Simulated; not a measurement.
# FeSe2: one candidate of a structure search

Where does this trial cell of FeSe2 go when cell and atoms are let free?

Program: an electronic-structure code. Level of theory: DFT PBE, scalar-relativistic, plane waves, PAW. These are calculated values, not measurements.

1 further run of the same task is left out (it didn't finish).

### Step 1. The structure to begin with

Symmetry: P6/mmm, No. 191, hexagonal system. The conventional cell has a = 4.821 Å, b = 4.821 Å, c = 3.349 Å, α = 90.00°, β = 90.00°, γ = 120.00°. Around Fe (site symmetry 6/mmm) lie 12 Se at 3.25 Å and 2 Fe at 3.35 Å. Around Se (site symmetry -6m2) lie 5 Se at 2.78 to 3.35 Å and 6 Fe at 3.25 Å.

Structure file:

```
Fe Se
1.0
     4.82057    0.00000    0.00000
    -2.41029    4.17474    0.00000
     0.00000    0.00000    3.34865
Fe Se
1 2
Direct
  0.00000 0.00000 0.00000
  0.33333 0.66667 0.50000
  0.66667 0.33333 0.50000
```

Recipe of the guess: species swapped into a database cell of SmCd2 (P6/mmm, No. 191), with Fe on the Sm sites and Se on the Cd sites. Its size is a rough estimate.

### Step 2. A first look at the guess

File input.yaml:

```yaml
crystal:
  lattice:
    - [4.82057425, 0.0, 0.0]
    - [-2.41028713, 4.17473976, 0.0]
    - [0.0, 0.0, 3.34865473]
  atoms:
    - { symbol: Fe, position: [0.0, 0.0, 0.0], spin: 4.0 }
    - { symbol: Se, position: [0.33333333, 0.66666667, 0.5] }
    - { symbol: Se, position: [0.66666667, 0.33333333, 0.5] }
basis:
  ecutwfc: 420
kpoints:
  mp_grid: { grid: [6, 6, 6] }
hamiltonian:
  xc: pbe
scf:
  occupations: { method: gaussian, width: 0.1 }
  lower_state_search: "off"
output:
  forces: true
  stress: true
  eigenvalues: true
  populations: true
magnetization:
  spin_polarized: true
```

On the command line:

```console
dft run input.yaml --threads 1 --pin off --max-ram 2048MiB --backend cpu --events-out ev --progress --plain --runs-dir out
```

Log, shortened:

```text
Warning: RAYON_NUM_THREADS=1 ignored (pool sized by the plan → 1); use --threads N
[...]
Pseudopotentials: kind: paw
Pseudopotential: Fe, paw, valence charge 16, recommended cutoff 420 eV (normal), Fe.paw
Pseudopotential: Se, paw, valence charge 16, recommended cutoff 420 eV (normal), Se.paw
Functional definition: PBE
[...]
Crystal: 3 atoms, lattice volume = 67.390 Å³
Basis set: ecut = 420 eV, 1283 PW (Γ), exchange–correlation on 72×72×48 points (8 copies of the dense FFT grid, shifted against one another)
Bands: 32, of which v1, the nominal top of the filled ones, is band 24 counted from 1 (23 counted from 0)
Symmetry: 24 space group operations
Space group: P6/mmm (ITA 191), of the structure as read, at distance tolerance 4.1e-5 Å
Magnetic group: BNS 191.233 (UNI 1463), of the structure as read, at distance tolerance 4.1e-5 Å
k-points: 28 of 216
[...]
Starting moments: Σ|m| = 4 μB on 1 of 3 sites
[...]
SCF iter   1: F=—  HF=-15422.783728 eV  |F-HF|=—  |Δ(HF+E_count)|=         —  Δρ=3.35e-1 (↑4.56e-2 ↓3.35e-1)  dr2=1.13e2  dr2_m=1.51e1  M=0.496 μB ∫|m|=0.598 μB  β_m=0.30  ethr=3.10e-3  ⟨swp⟩=5.6  Hψ=6607  notcnv=0
[...]
spin=Collinear: Kerker preconditioning applied to the charge; magnetization (m = ρ↑ − ρ↓) channel mixes plain (no charge-response kernel on spin).
[...]
spin-set hold released at iteration 3 (the charge has settled, or the pull on large starting moments outlasts its swing): the magnetisation degrees of freedom join the quasi-Newton model from the next iteration; the mixer history was flushed
[...]
SCF iter  18: F=-15416.054943 eV  HF=-15416.054943 eV  |F-HF|=1.60e-8  |Δ(HF+E_count)|=   3.15e-8  Δρ=3.57e-6 (↑1.67e-6 ↓3.57e-6)  dr2=1.70e-8  dr2_m=8.67e-10  M=3.549 μB ∫|m|=3.639 μB  ethr=2.08e-10  ⟨swp⟩=8.7  Hψ=7640  notcnv=0
[...]
SCF converged after 18 iterations
Magnetization: 3.5494 μB (25.7747 up, 22.2253 down)
Absolute magnetization: 3.6321 μB (∫|ρ↑−ρ↓|, with the PAW one-centre terms)
Spin contamination: 0.1563 ħ² per cell (⟨S²⟩ above its minimum at these occupations)
Per-site moments (μB) at R_I (Å): [(3.3876643892460105, 1.339790273108186), (0.06709877368979959, 1.1480534341827535), (0.0670987736898001, 1.1480534341827535)]
Free energy (F): -15416.054943 eV
[...]
E sigma→0 (E₀):  -15416.044732 eV
Entropy (-TS):   -0.020421 eV (-6.807 meV/atom)
Fermi energy:    9.338022 eV
[...]
--- Forces (eV/Å), atoms counted from 1 ---
  atom   1  Fe     0.00000000     0.00000000     0.00000000
  atom   2  Se     0.00000000    -0.00000000    -0.00000000
  atom   3  Se    -0.00000000     0.00000000     0.00000000
[...]
--- Stress (GPa, compression-positive) ---
       -6.232538       0.000000      -0.000000
        0.000000      -6.232538      -0.000000
       -0.000000      -0.000000      -7.826383
  P = ⅓ Tr σ = -6.7638 GPa (-67.638 kbar)
--- Band table (eV; the first three rows and the last of 56) ---
[...]
--- Löwdin populations: 3 sites ---
  site symbol       q [e]    m [muB]
     0     Fe     15.2273     3.3904
     1     Se     16.2666     0.0857
     2     Se     16.2666     0.0857
  spilling = 0.004989 (of n_electrons = 48.000000)
```

It took 11 s on 1 thread of Arm Neoverse V2, shared host; peak memory 0.38 GiB.

By site:

```tsv
atom	moment in the atom's sphere (μB)	Löwdin electrons
Fe1	3.39	15.23
Se2	0.07	16.27
Se3	0.07	16.27
```

The Löwdin counts miss 0.24 of the 48 electrons, which the atomic orbitals do not span, so they are no charges.

From the probe: pressure -6.8 GPa, largest force 0.00 eV/Å, gap on this mesh none (metal). A guess like this is first relaxed loosely on the coarse mesh.

### Step 3. Rough relaxation on the coarse mesh

input.yaml, as its differences from that of step 2:

```diff
@@ -25 +25,6 @@
   spin_polarized: true
+relax:
+  adjacent_minimum: "off"
+  f_tol: 0.04
+  max_steps: 70
+  cell: { stress_tol: 0.4 }
```

On the command line:

```console
dft run input.yaml --threads 1 --pin off --max-ram 2048MiB --backend cpu --events-out ev --progress --plain --runs-dir out
```

Log:

```text
Warning: RAYON_NUM_THREADS=1 ignored (pool sized by the plan → 1); use --threads N
Engine: dft, aarch64-unknown-linux-gnu
[... 4 set-up lines as earlier in the session ...]
  parameter kappa = 0.804
  parameter beta = 0.06672455060314922
  exchange = pbe_x(kappa = kappa, mu = beta*pi^2/3)
  correlation = pbe_c(beta = beta)
Crystal: 3 atoms, lattice volume = 67.390 Å³
Basis set: ecut = 420 eV, 1283 PW (Γ), exchange–correlation on 72×72×48 points (8 copies of the dense FFT grid, shifted against one another)
Bands: 32, of which v1, the nominal top of the filled ones, is band 24 counted from 1 (23 counted from 0)
[... 2 set-up lines as earlier in the session ...]
Magnetic group: BNS 191.233 (UNI 1463), of the structure as read, at distance tolerance 4.1e-5 Å
k-points: 28 of 216
Non-local potential: Fe, projectors of the file, l = 0: 3, l = 1: 2, l = 2: 3, l = 3: 1
Non-local potential: Se, projectors of the file, l = 0: 2, l = 1: 2, l = 2: 3, l = 3: 1
PAW form: soft (Blöchl's): semilocal exchange-correlation on the pseudo side does not see the compensation charge
PAW one-centre angular grid: Fe, 590 points (default); XC on 64 Gauss nodes
PAW one-centre angular grid: Se, 590 points (default); XC on 64 Gauss nodes
Initial density: superposition of atomic densities (chi_scale 0.1, normalization cell, long waves kept (reshape's long-wave potential 0.00 eV rms))
Starting moments: Σ|m| = 4 μB on 1 of 3 sites
Initial wavefunctions: pseudopotential atomic-orbital guess
Functional: x = pbe(κ = 0.804, μ = 0.2195149727645171), c = pbe(β = 0.06672455060314922)
SCF iter   1: F=—  HF=-15422.783728 eV  |F-HF|=—  |Δ(HF+E_count)|=         —  Δρ=3.35e-1 (↑4.56e-2 ↓3.35e-1)  dr2=1.13e2  dr2_m=1.51e1  M=0.496 μB ∫|m|=0.598 μB  β_m=0.30  ethr=3.10e-3  ⟨swp⟩=5.6  Hψ=6607  notcnv=0
preconditioner: auto → Kerker (q_TF=auto, 2.578 Å⁻¹)  [metal: Δε(μ)=0.019 eV  Ē_g=9.448 eV  σ=0.100 eV  W_gap=0.11  n_scr=20 (ndim 8)  ℏωp=20.2 eV  f_vac=0.000  D(μ)=2.13/eV (n_scr^D=8)]
spin=Collinear: Kerker preconditioning applied to the charge; magnetization (m = ρ↑ − ρ↓) channel mixes plain (no charge-response kernel on spin).
SCF iter   2: F=—  HF=-15422.501031 eV  |F-HF|=—  |Δ(HF+E_count)|=   2.83e-1  Δρ=1.43e-1 (↑1.43e-1 ↓1.38e-1)  dr2=4.77e1  dr2_m=9.95e-2  M=4.413 μB ∫|m|=4.570 μB  β_m=0.30  ethr=3.10e-3  ⟨swp⟩=4.0  Hψ=4626  notcnv=0  defer=127
SCF iter   3: F=—  HF=-15416.595617 eV  |F-HF|=—  |Δ(HF+E_count)|=    5.91e0  Δρ=6.78e-2 (↑4.19e-2 ↓6.78e-2)  dr2=6.97e0  dr2_m=1.28e-1  M=4.220 μB ∫|m|=4.382 μB  β_m=0.30  ethr=3.10e-3  ⟨swp⟩=3.2  Hψ=4239  notcnv=0  defer=114
Mixer restart at iter 3: flushing history
spin-set hold released at iteration 3 (the charge has settled, or the pull on large starting moments outlasts its swing): the magnetisation degrees of freedom join the quasi-Newton model from the next iteration; the mixer history was flushed
SCF iter   4: F=—  HF=-15416.446828 eV  |F-HF|=—  |Δ(HF+E_count)|=   1.49e-1  Δρ=1.12e-1 (↑1.68e-2 ↓1.12e-1)  dr2=1.09e1  dr2_m=2.16e0  M=2.496 μB ∫|m|=2.648 μB  β_m=0.19  ethr=3.10e-3  ⟨swp⟩=3.0  Hψ=4101  notcnv=0  defer=119
SCF iter   5: F=—  HF=-15415.990311 eV  |F-HF|=—  |Δ(HF+E_count)|=   4.57e-1  Δρ=1.69e-2 (↑1.69e-2 ↓1.63e-2)  dr2=1.52e-1  dr2_m=1.13e-1  M=3.573 μB ∫|m|=3.659 μB  β_m=0.32  ethr=3.10e-3  ⟨swp⟩=2.2  Hψ=2712  notcnv=0  defer=118
SCF iter   6: F=—  HF=-15416.108072 eV  |F-HF|=—  |Δ(HF+E_count)|=   1.18e-1  Δρ=4.76e-2 (↑7.54e-3 ↓4.76e-2)  dr2=1.98e0  dr2_m=3.88e-1  M=3.104 μB ∫|m|=3.210 μB  β_m=0.09  ethr=3.17e-4  ⟨swp⟩=2.3  Hψ=3505  notcnv=0  defer=101  recentre
SCF iter   7: F=—  HF=-15416.013709 eV  |F-HF|=—  |Δ(HF+E_count)|=   9.44e-2  Δρ=1.71e-2 (↑1.10e-2 ↓1.71e-2)  dr2=1.46e-1  dr2_m=9.36e-2  M=3.511 μB ∫|m|=3.595 μB  β_m=0.16  ethr=3.17e-4  ⟨swp⟩=2.1  Hψ=2666  notcnv=0  defer=101
SCF iter   8: F=—  HF=-15416.067153 eV  |F-HF|=—  |Δ(HF+E_count)|=   5.34e-2  Δρ=1.73e-2 (↑3.74e-3 ↓1.73e-2)  dr2=3.00e-1  dr2_m=3.46e-2  M=3.613 μB ∫|m|=3.739 μB  β_m=0.34  ethr=3.03e-4  ⟨swp⟩=2.3  Hψ=2696  notcnv=0  defer=101
SCF iter   9: F=—  HF=-15416.066817 eV  |F-HF|=—  |Δ(HF+E_count)|=   3.37e-4  Δρ=1.64e-2 (↑2.77e-3 ↓1.64e-2)  dr2=2.61e-1  dr2_m=3.70e-2  M=3.603 μB ∫|m|=3.728 μB  β_m=0.40  ethr=3.03e-4  ⟨swp⟩=1.1  Hψ=1907  notcnv=0  defer=100
SCF iter  10: F=—  HF=-15416.055855 eV  |F-HF|=—  |Δ(HF+E_count)|=   1.10e-2  Δρ=8.23e-3 (↑1.80e-3 ↓8.23e-3)  dr2=6.22e-2  dr2_m=1.11e-2  M=3.571 μB ∫|m|=3.679 μB  β_m=0.33  ethr=3.03e-4  ⟨swp⟩=1.5  Hψ=1770  notcnv=0  defer=100
SCF iter  11: F=—  HF=-15416.054724 eV  |F-HF|=—  |Δ(HF+E_count)|=   1.13e-3  Δρ=5.17e-3 (↑1.33e-3 ↓5.17e-3)  dr2=2.34e-2  dr2_m=4.91e-3  M=3.557 μB ∫|m|=3.661 μB  β_m=0.37  ethr=1.30e-4  ⟨swp⟩=1.0  Hψ=1749  notcnv=0  defer=100
SCF iter  12: F=—  HF=-15416.054833 eV  |F-HF|=—  |Δ(HF+E_count)|=   1.09e-4  Δρ=1.23e-3 (↑4.18e-4 ↓1.23e-3)  dr2=1.25e-3  dr2_m=3.14e-4  M=3.548 μB ∫|m|=3.642 μB  β_m=0.60  ethr=4.87e-5  ⟨swp⟩=1.0  Hψ=1712  notcnv=0  defer=100
SCF iter  13: F=—  HF=-15416.054936 eV  |F-HF|=—  |Δ(HF+E_count)|=   1.03e-4  Δρ=1.06e-4 (↑1.04e-4 ↓1.06e-4)  dr2=1.57e-5  dr2_m=3.56e-6  M=3.548 μB ∫|m|=3.638 μB  β_m=0.73  ethr=2.60e-6  ⟨swp⟩=1.2  Hψ=1904  notcnv=0  defer=98
SCF iter  14: F=—  HF=-15416.054944 eV  |F-HF|=—  |Δ(HF+E_count)|=   8.13e-6  Δρ=1.97e-4 (↑5.74e-5 ↓1.97e-4)  dr2=4.74e-5  dr2_m=4.21e-6  M=3.550 μB ∫|m|=3.640 μB  β_m=0.73  ethr=3.26e-8  ⟨swp⟩=2.1  Hψ=2603  notcnv=0  defer=98
SCF iter  15: F=—  HF=-15416.054944 eV  |F-HF|=—  |Δ(HF+E_count)|=   7.93e-8  Δρ=1.39e-4 (↑2.00e-5 ↓1.39e-4)  dr2=1.77e-5  dr2_m=2.83e-6  M=3.549 μB ∫|m|=3.638 μB  β_m=0.66  ethr=3.26e-8  ⟨swp⟩=2.0  Hψ=1945  notcnv=0  defer=98
SCF iter  16: F=—  HF=-15416.054943 eV  |F-HF|=—  |Δ(HF+E_count)|=   9.09e-7  Δρ=4.00e-5 (↑7.61e-6 ↓4.00e-5)  dr2=1.50e-6  dr2_m=2.38e-7  M=3.549 μB ∫|m|=3.638 μB  β_m=0.83  ethr=3.26e-8  ⟨swp⟩=1.0  Hψ=1682  notcnv=0  defer=98
SCF iter  17: F=—  HF=-15416.054943 eV  |F-HF|=—  |Δ(HF+E_count)|=   4.01e-8  Δρ=2.41e-5 (↑4.51e-6 ↓2.41e-5)  dr2=6.14e-7  dr2_m=7.46e-8  M=3.549 μB ∫|m|=3.638 μB  β_m=0.81  ethr=3.12e-9  ⟨swp⟩=1.0  Hψ=1682  notcnv=0  defer=98
SCF iter  18: F=-15416.054943 eV  HF=-15416.054943 eV  |F-HF|=1.61e-8  |Δ(HF+E_count)|=   3.14e-8  Δρ=3.59e-6 (↑1.67e-6 ↓3.59e-6)  dr2=1.71e-8  dr2_m=8.75e-10  M=3.549 μB ∫|m|=3.639 μB  ethr=2.08e-10  ⟨swp⟩=8.7  Hψ=7649  notcnv=0
SCF 1 converged in 18 iterations: F = -15416.054943 eV  dr2 = 1.71e-8
relax step   1: F+E_penalty+E_count = -15416.05494308 eV  Δ(F+E_penalty+E_count) = +0.000e0 eV  max|allowed force component| = 4.009e-17 eV/Å  Δτ_max = 0.0000 Å  P = -6.764 GPa  Ω = 67.390 Å³  (18 SCF iters, dr2 threshold 1.00e-7 eV, accepted)
[... from here on, the SCF cycles and remarks between the steps are left out ...]
relax step   2: F+E_penalty+E_count = -15416.28687607 eV  Δ(F+E_penalty+E_count) = -2.319e-1 eV  max|allowed force component| = 2.082e-17 eV/Å  Δτ_max = 0.0000 Å  P = -2.815 GPa  Ω = 60.646 Å³  energy of the carried Pulay correction = +1.120e-3 eV  (12 SCF iters, dr2 threshold 3.00e-7 eV, accepted)
relax step   3: F+E_penalty+E_count = -15416.37969396 eV  Δ(F+E_penalty+E_count) = -9.282e-2 eV  max|allowed force component| = 7.864e-17 eV/Å  Δτ_max = 0.0000 Å  P = -0.251 GPa  Ω = 57.174 Å³  energy of the carried Pulay correction = +1.740e-3 eV  (12 SCF iters, dr2 threshold 3.00e-7 eV, accepted)
relax step   4: F+E_penalty+E_count = -15416.46774438 eV  Δ(F+E_penalty+E_count) = -8.805e-2 eV  max|allowed force component| = 6.939e-17 eV/Å  Δτ_max = 0.0000 Å  P = +1.324 GPa  Ω = 55.338 Å³  energy of the carried Pulay correction = +2.077e-3 eV  (12 SCF iters, dr2 threshold 3.00e-7 eV, accepted)
relax step   5: F+E_penalty+E_count = -15416.42508720 eV  Δ(F+E_penalty+E_count) = +4.266e-2 eV  max|allowed force component| = 5.860e-17 eV/Å  Δτ_max = 0.0000 Å  P = +2.033 GPa  Ω = 54.990 Å³  energy of the carried Pulay correction = +2.136e-3 eV  (9 SCF iters, dr2 threshold 3.00e-7 eV, rejected (line search))
relax step   6: F+E_penalty+E_count = -15416.47590006 eV  Δ(F+E_penalty+E_count) = -8.156e-3 eV  max|allowed force component| = 1.696e-17 eV/Å  Δτ_max = 0.0000 Å  P = +0.066 GPa  Ω = 56.261 Å³  energy of the carried Pulay correction = +1.900e-3 eV  (15 SCF iters, accepted)
relax step   7: F+E_penalty+E_count = -15416.47389305 eV  Δ(F+E_penalty+E_count) = +2.007e-3 eV  max|allowed force component| = 1.388e-17 eV/Å  Δτ_max = 0.0000 Å  P = +0.066 GPa  Ω = 56.261 Å³  stress off target by 3.70e-1 GPa  SCF on the basis re-selected at this cell (its energy is not comparable with the rows above)  (8 SCF iters)
basis re-selected at this cell: Δ(F+E_penalty+E_count) = +2.007e-3 eV, ΔP = +0.001 GPa vs the last step (what re-selecting the basis moved, of the pressure what is left beyond the Pulay correction that the steps carried, after the strain that the cell walked since its last selection, with what the two solves' SCF thresholds leave and, on support functions, any second-order correction that the steps lacked; it is no measure of the basis error at this ecutwfc). The dense FFT grid was sized anew with the basis: this SCF ran on 32×32×20 points, the steps before it on 36×36×24, so part of this shift can come from that change (see relax.cell in the input reference). This SCF's stress stands 3.70e-1 GPa from its target on what of the cell is left free (relax.cell.stress_tol is 4.00e-1 GPa) and its largest allowed force component is 1.39e-17 eV/Å (relax.f_tol is 4.00e-2 eV/Å): within both
SCF converged after 8 iterations
Magnetization: 3.1492 μB (25.5746 up, 22.4254 down)
Absolute magnetization: 3.3276 μB (∫|ρ↑−ρ↓|, with the PAW one-centre terms)
Spin contamination: 0.1917 ħ² per cell (⟨S²⟩ above its minimum at these occupations)
Per-site moments (μB) at R_I (Å): [(3.1113635004811457, 1.1741756108769077), (0.01356217783606189, 1.1377471422510848), (0.013562177836062296, 1.1377471422510848)]
Free energy (F): -15416.473893 eV
Harris-Foulkes:  -15416.473893 eV  (|F-HF|=1.98e-10)
Internal energy: -15416.455422 eV  (E = F + TS)
E sigma→0 (E₀):  -15416.464658 eV
Entropy (-TS):   -0.018471 eV (-6.157 meV/atom)
Fermi energy:    12.324104 eV
--- Per-component energies (eV) ---
  E_band       = -981.081766
  E_kinetic    = 577.930849
  E_local      = -6647.059773  (includes V_loc(G=0)·N_el)
  E_nonlocal   = -957.955336
  E_hartree    = 3131.289474
  E_xc         = -321.957346
  E_vxc        = -342.284119  (∫ρ·V_xc dr)
  E_paw        = -5196.687846  (= ΣΔE_a)
  E_vpaw       = 125.708624  (= ΣTr[D̂ρ^β])
  E_aug_tail   = -0.000257  (compensation charges beyond the density's cutoff)
  E_ewald      = -6002.015186
  E_smearing   = -0.018471  (= −TS)
  E_closure    = -0.000000  (closes the sum)
  Σ components = -15416.473893   (vs F -15416.473893, Δ=0.00e0)
--- Forces (eV/Å), atoms counted from 1 ---
  atom   1  Fe     0.00000000     0.00000000     0.00000000
  atom   2  Se     0.00000000    -0.00000000     0.00000000
  atom   3  Se    -0.00000000     0.00000000    -0.00000000
  max |Σ_I F_I| component: 9.25e-18 eV/Å
--- Stress (GPa, compression-positive) ---
       -0.085388       0.000000      -0.000000
        0.000000      -0.085388      -0.000000
       -0.000000      -0.000000       0.370048
  P = ⅓ Tr σ = 0.0664 GPa (0.664 kbar)
--- Band table (eV; the first three rows and the last of 56) ---
  k-point 0 ↑: bands = ["-76.7120", "-42.9027", "-42.9027", "-42.5072", "-36.3226", "-36.3226", "-36.3192", "-36.3107", "-36.3107", "-36.3063", "-36.3048", "-36.3048", "-36.2990", "-36.2990", "-3.9182", "-0.0665", "6.1936", "6.1936", "8.9122", "9.6207", "9.6207", "9.7152", "9.7152", "10.1016", "10.1016", "11.7370", "13.2830", "15.8561", "19.8871", "20.6673", "20.6673", "24.9060"]
[... 3 lines left out ...]
--- Relaxed structure (6 steps of the walk, 5 accepted, 1 SCFs on fresh bases) ---
  F+E_penalty+E_count = -15416.47389305 eV   max|allowed force component| = 1.388e-17 eV/Å   (the final SCF, on the basis selected at the relaxed cell)
  cell:  # Å, volume = 56.2606 Å³
    - [4.777299046170119, 2.860836387454133e-9, -1.417707568630994e-17]
    - [-2.3886495255626166, 4.137262334028072, 7.088537850507352e-18]
    - [-9.848231579896725e-18, 2.535700681723894e-33, 2.846486329398564]
  atoms:
    - { symbol: Fe, position: [9.75903686757694e-35, 5.382175645012558e-35, 7.418412301374843e-68] }
    - { symbol: Se, position: [0.33333333333333337, 0.6666666666666666, 0.49999999999999994] }
    - { symbol: Se, position: [0.6666666666666667, 0.3333333333333333, 0.49999999999999994] }
--- Löwdin populations: 3 sites ---
  site symbol       q [e]    m [muB]
     0     Fe     15.3551     3.1441
     1     Se     16.1804     0.0153
     2     Se     16.1804     0.0153
  spilling = 0.005919 (of n_electrons = 48.000000)
```

It took 58 s on 1 thread of Arm Neoverse V2, shared host; peak memory 0.41 GiB.

Relaxation path:

| step | E - E(step 1) (eV/cell) | largest force component (eV/Å) | pressure (GPa) | volume (Å³) |
| --- | --- | --- | --- | --- |
| 1 | 0.0000 | 0.0000 | -6.76 | 67.39 |
| 2 | -0.2319 | 0.0000 | -2.81 | 60.65 |
| 3 | -0.3248 | 0.0000 | -0.25 | 57.17 |
| 4 | -0.4128 | 0.0000 | 1.32 | 55.34 |
| 5 | -0.3701 | 0.0000 | 2.03 | 54.99 |
| 6 | -0.4210 | 0.0000 | 0.07 | 56.26 |
| 7 | -0.4190 | 0.0000 | 0.07 | 56.26 |

Step 1 is the start. Step 7 repeats the geometry before it on a plane-wave basis chosen anew for that cell, so its energy need not be comparable with the rows above. Step 5 was tried and not accepted.

|  | before | after | change |
| --- | --- | --- | --- |
| a (Å) | 4.821 | 4.777 | -0.9 % |
| b (Å) | 4.821 | 4.777 | -0.9 % |
| c (Å) | 3.349 | 2.846 | -15.0 % |
| volume (Å³/atom) | 22.46 | 18.75 | -16.5 % |
| shortest distance (Å) | 2.783 | 2.758 | -0.9 % |
| space group (0.01 Å) | P6/mmm | P6/mmm | same |

Forces and stress were held to the start's 24 operations: a distortion of lower symmetry was not tested.

Site by site:

```tsv
atom	moment in the atom's sphere (μB)	Löwdin electrons
Fe1	3.11	15.36
Se2	0.01	16.18
Se3	0.01	16.18
```

The Löwdin counts miss 0.28 of the 48 electrons, which the atomic orbitals do not span, so they are no charges.

(Continued in part 2 of 2.)
